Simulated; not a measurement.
# BeF (doublet): trial inputs and their diagnosis at distance F1–Be2 = 1.917 Å

3 inputs are run for BeF (doublet) as typed; the log has to tell whether the result can be used and what must change.

Program: an electronic-structure code, Gaussian basis. Level of theory: the settings change from run to run. These are calculated values, not measurements.

21 further runs of the same task are left out: 10 for a known fault of the program, 9 that didn't finish, 2 set aside as unsound or not needed.

## Step 1: What is computed

The geometry derives from a PBE0/def2-TZVP stationary point (not a proven minimum). One bond is set to the value named and the two fragments are kept rigid.

2 atoms, charge 0, spin multiplicity 2.

Atoms are counted from 1 here; the program's logs count them from 0.

No contacts short enough for the rule that draws bonds.

Coordinates:

```xyz
2
charge 0, multiplicity 2
F     0.0000    0.0000    0.0000
Be    0.0000    0.0000    1.9170
```

## Step 2: Input 1

The input, in.yaml:

```yaml
crystal:
  periodic: [false, false, false]
  atoms:
    - {symbol: F, position_ang: [0.000000, 0.000000, 0.000000]}
    - {symbol: Be, position_ang: [0.000000, 0.000000, 1.917000]}
basis:
  gaussian: {orbitals: def2-SVP}
magnetization: {spin_polarized: false, initial_magnetization: 1}
correlation: {active_space: {ras: {orbitals: [6, 1, 16], electrons: 10, max_holes: 2, max_particles: 2}, fixed_orbitals: true}}
```

On the command line:

```
> dft run in.yaml --threads 1 --pin off --events-out ev --progress --plain --max-ram 2393MiB
```

The log of the run:

```text
Functional definition: HF
  name "HF"
  cite "Fock, Z. Phys. 61, 126 (1930) doi:10.1007/BF01340294"
  parent pbe
  exchange = exact_x
  correlation = 0
255 factors; integrals over basis functions are off by at most 4.9e-4 eV
mean field evaluation 1: about -3097.3027 eV, gradient 3.2e1 eV
mean field evaluation 2: about -3097.3120 eV, gradient 3.2e1 eV
mean field evaluation 4: about -3100.0710 eV, gradient 1.9e0 eV
mean field evaluation 8: about -3100.1459 eV, gradient 8.8e-2 eV
mean field evaluation 16: about -3096.6200 eV, gradient 2.9e-1 eV
mean field -3100.14596572 eV, -113.9282628859 hartree, gradient 7.9e-7 eV, S^2 0.750000; 3 other end points of the search recorded, 0 dependent functions left out
reference -3100.14596572 eV, -113.9282628859 hartree; 7, 6 occupied and 16, 17 virtual orbitals, 255 factors
Error: 10 electrons in 23 orbitals form no window around the highest filled level of the reference
```

Wall time 0.31 s (1 thread of Intel Xeon at 2.50GHz, shared host).

What is wrong: The run stopped with an error. The electron count of the restricted space is wrong. Cure: count the correlated electrons again.

## Step 3: Input 2

The input, in.yaml:

```yaml
crystal:
  periodic: [false, false, false]
  atoms:
    - {symbol: F, position_ang: [0.050000, 0.000000, 1.917000]}
    - {symbol: Be, position_ang: [0.000000, 0.000000, 1.917000]}
basis:
  gaussian: {orbitals: def2-TZVP}
magnetization: {spin_polarized: false, initial_magnetization: 1}
correlation: {active_space: {ras: {orbitals: [6, 1, 43], electrons: 13, max_holes: 2, max_particles: 2}, fixed_orbitals: true}}
output: {forces: true}
```

The command is unchanged.

The log of the run, shortened:

```text
Functional definition: HF
  name "HF"
  cite "Fock, Z. Phys. 61, 126 (1930) doi:10.1007/BF01340294"
  parent pbe
[...]
363 factors; integrals over basis functions are off by at most 6.1e-4 eV
[...]
a density is far from that of the atoms, so the factors are made again for it
377 factors; integrals over basis functions are off by at most 6.1e-4 eV
[...]
mean field 4522.58996718 eV, 166.2021157721 hartree, gradient 2.2e-6 eV, S^2 0.750000; 8 other end points of the search recorded, 0 dependent functions left out
reference 4522.58996718 eV, 166.2021157721 hartree; 7, 6 occupied and 43, 44 virtual orbitals, 377 factors
state 4515.98403780 eV, 165.9593523453 hartree
[...]
Total energy: 4515.98403780 eV, 165.9593523453 hartree
Atom 0 at     0.050000     0.000000     1.917000 Å, force 192785.805964    -0.000000    -0.000000 eV/Å
Atom 1 at     0.000000     0.000000     1.917000 Å, force -192785.805964     0.000000     0.000000 eV/Å
Dipole moment:     0.006946    -0.000000    -0.000000 e Å
```

Wall time 21 s (1 thread of Intel Xeon at 2.50GHz, shared host); peak memory 0.3 GiB.

What is wrong: The run converged, which proves nothing about the input. One atom lies on top of another. The shortest distance is 0.05 Å, against 1.92 Å in the geometry of step 1. Its energy belongs to another geometry. Cure: restore its position.

## Step 4: Input 3

The input, in.yaml:

```yaml
crystal:
  periodic: [false, false, false]
  atoms:
    - {symbol: F, position_ang: [0.000000, 0.000000, 0.000000]}
    - {symbol: Be, position_ang: [0.000000, 0.000000, 1.917000]}
basis:
  gaussian: {orbitals: cc-pVDZ}
magnetization: {spin_polarized: false, initial_magnetization: 2}
correlation: {method: fic_mrcisd_q_relaxed, electrons: all, active_space: {window: {electrons: 9, orbitals: 6}}}
scf: {lower_state_search: light}
```

The command is unchanged.

The log of the run:

```text
Error: a molecule whose nuclei and cores have a total charge of 13 cannot have a net charge of 0 together with 2 unpaired electrons
```

It took 0.03 s on 1 thread of Intel Xeon at 2.50GHz, shared host.

Diagnosis: The run was refused. The number of unpaired electrons doesn't fit the electron count. To mend it, make charge and initial_magnetization agree.

## Step 5: Summary

```csv
input,level,ended,cause,time
1,CISD/def2-SVP,stopped by an error,the electron count of the restricted space is wrong,0.31 s
2,CISD/def2-TZVP,converged,one atom lies on top of another,21 s
3,"MRCISD+Q(relaxed)(9,6)/cc-pVDZ",refused,the number of unpaired electrons doesn't fit the electron count,0.03 s
```

1 stopped by an error, 1 converged, 1 refused. The input that converges on a wrong geometry or spin is the dangerous one: no error points at it, so geometry and ⟨S²⟩ have to be checked.
